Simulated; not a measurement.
# GaC (sextet): inputs that go wrong

4 inputs are run for GaC (sextet) as typed; the log has to tell whether the result can be used and what must change.

Program: an electronic-structure code, Gaussian basis. Level of theory: the settings change from run to run. These are calculated values, not measurements.

15 further runs of the same task are left out: 5 that didn't finish, 10 set aside as unsound or not needed. Runs told in other sessions of the task aren't counted.

**1. The system**

The geometry is a PBE0/def2-TZVP stationary point (not a proven minimum) of the parent state, kept for this charge and spin. No spin-orbit coupling is included. The filled d shell of Ga may be among the frozen orbitals whatever the setting's name suggests.

2 atoms, charge 0, spin multiplicity 6.

Atoms are counted from 1 here; the program's logs count them from 0.

Bond lengths: C1–Ga2 2.002 Å.

**2. Input 1**

Contents of in.yaml:

```yaml
crystal:
  periodic: [false, false, false]
  atoms:
    - {symbol: C, position_ang: [0.000000, 0.000000, 0.000000]}
    - {symbol: Ga, position_ang: [0.000000, 0.000000, 2.001600]}
basis:
  gaussian: {orbitals: cc-pVDZ, fitting: {mean_field: def2-universal-jkfit}, point_charges: [{charge: -1.00, position_ang: [4.505, -0.867, 0.931]}]}
magnetization: {spin_polarized: false, initial_magnetization: 5}
correlation: {method: sc_nevpt2, electrons: outside_noble_gas, active_space: {window: {electrons: 7, orbitals: 7}, states: [{multiplicity: 6, weights: [1, 1]}], root: 2}}
accuracy: high
```

The run is started by

```sh
dft run in.yaml --threads 1 --pin off --events-out ev --progress --plain --max-ram 2393MiB
```

The log of the run:

```text
Error: the active space averages no state 2, counted from zero
```

Run time: 0.03 s. Hardware: 1 thread of Arm Neoverse V1, shared host.

Diagnosis: The run was refused. The root asked for lies beyond the states averaged. Fix: average more states or name a lower root.

**3. Input 2**

Contents of in.yaml:

```yaml
crystal:
  periodic: [false, false, false]
  atoms:
    - {symbol: C, position_ang: [0.000000, 0.000000, 0.000000]}
    - {symbol: Ga, position_ang: [0.000000, 0.000000, 2.001600]}
basis:
  gaussian: {orbitals: def2-mTZVP, point_charges: [{charge: -1.00, position_ang: [2.960, 0.217, -0.592]}]}
magnetization: {spin_polarized: false, initial_magnetization: 5}
hamiltonian: {xc: r2scan}
correlation: {method: fic_mrcisd_q, electrons: outside_noble_gas, active_space: {window: {electrons: 7, orbitals: 7}}}
scf: {lower_state_search: full}
```

The command is unchanged.

The log of the run:

```text
Error: invalid value for `correlation.active_space`: it starts from restricted Hartree–Fock orbitals; set hamiltonian.xc: hf without magnetization.spin_polarized
```

Wall time 0.03 s (1 thread of Arm Neoverse V1, shared host).

Diagnosis: The run was refused. An active space is asked on a functional's orbitals. To mend it, start from Hartree-Fock.

**4. Input 3**

Contents of in.yaml:

```yaml
crystal:
  periodic: [false, false, false]
  atoms:
    - {symbol: C, position_ang: [0.000000, 0.000000, 0.000000]}
    - {symbol: Ga, position_ang: [0.000000, 0.000000, 2.001600]}
basis:
  gaussian: {orbitals: "6-31G*"}
magnetization: {spin_polarized: false, initial_magnetization: 5}
correlation: {method: afqmc, electrons: outside_noble_gas}
```

Launched as before.

The log of the run:

```text
Error: YAML parse error: error: line 9 column 23: unknown variant `afqmc`, expected one of mp2, rpa, ccsd, ccsd_t, bccd, bccd_t, ccsdt, ccsdt_q, ccsdt_q_b, ccsdtq, fci, sc_nevpt2, fic_nevpt4_sd, fic_mrcisd_q, fic_mrcisd_q_relaxed
 --> <input>:9:23
  |
7 |   gaussian: {orbitals: "6-31G*"}
8 | magnetization: {spin_polarized: false, initial_magnetization: 5}
9 | correlation: {method: afqmc, electrons: outside_noble_gas}
  |                       ^ unknown variant `afqmc`, expected one of mp2, rpa, ccsd, ccsd_t, bccd, bccd_t, ccsdt, ccsdt_q, ccsdt_q_b, ccsdtq, fci, sc_nevpt2, fic_nevpt4_sd, fic_mrcisd_q, fic_mrcisd_q_relaxed
```

Run time: 0.03 s. Hardware: 1 thread of Arm Neoverse V1, shared host.

What is wrong: The run was refused. The method's name isn't one that the program knows. Fix: name one from the list in the message.

**5. Input 4**

Contents of in.yaml:

```yaml
crystal:
  periodic: [false, false, false]
  atoms:
    - {symbol: C, position_ang: [0.050000, 0.050000, 2.301600]}
    - {symbol: Ga, position_ang: [0.000000, 0.000000, 2.001600]}
basis:
  gaussian: {orbitals: cc-pVDZ}
magnetization: {spin_polarized: true, initial_magnetization: 5}
correlation: {method: mp2, electrons: outside_noble_gas}
output: {forces: true}
```

Same command.

The log of the run, shortened:

```text
Functional definition: HF
  name "HF"
  cite "Fock, Z. Phys. 61, 126 (1930) doi:10.1007/BF01340294"
  parent pbe
[...]
467 factors; integrals over basis functions are off by at most 1.7e-4 eV
[...]
a density is far from that of the atoms, so the factors are made again for it
530 factors; integrals over basis functions are off by at most 4.4e-6 eV
[...]
mean field -51676.49747690 eV, -1899.0762546880 hartree, gradient 5.8e-6 eV, S^2 8.759270; 26 other end points of the search recorded, 0 dependent functions left out
15 core orbitals not correlated: weight in the atoms' cores, before any rotation towards them, 0.164 or more for the frozen orbitals, at most 0.020 for the correlated occupied ones
reference -51676.49747690 eV, -1899.0762546880 hartree; 6, 1 occupied and 20, 25 virtual orbitals, 530 factors
second order -1.37852067 eV of doubles, -0.00000000 eV of singles
[...]
Total energy: -51677.87599757 eV, -1899.1269143882 hartree
Atom 0 at     0.050000     0.050000     2.301600 Å, force  1818.870907  1818.870924 10913.225445 eV/Å
Atom 1 at     0.000000     0.000000     2.001600 Å, force -1818.870907 -1818.870924 -10913.225445 eV/Å
Dipole moment:     0.033308    -0.280511     0.199848 e Å
```

It took 11 s on 1 thread of Arm Neoverse V1, shared host.

**Diagnosis.** The run converged, which proves nothing about the input. One atom lies on top of another. The shortest distance is 0.31 Å, against 2.00 Å in the geometry of step 1. Its energy belongs to another geometry. Cure: restore its position.

**6. Summary**

```tsv
input	level	ended	cause	time
1	NEVPT2(7,7)/cc-pVDZ	refused	the root asked for lies beyond the states averaged	0.03 s
2	MRCISD+Q(7,7)/def2-mTZVP	refused	an active space is asked on a functional's orbitals	0.03 s
3	'afqmc'/6-31G*	refused	the method's name isn't one that the program knows	0.03 s
4	MP2 on UHF/cc-pVDZ	converged	one atom lies on top of another	11 s
```

3 refused, 1 converged. The input that converges on a wrong geometry or spin is the dangerous one: no error points at it, so geometry and ⟨S²⟩ have to be checked.
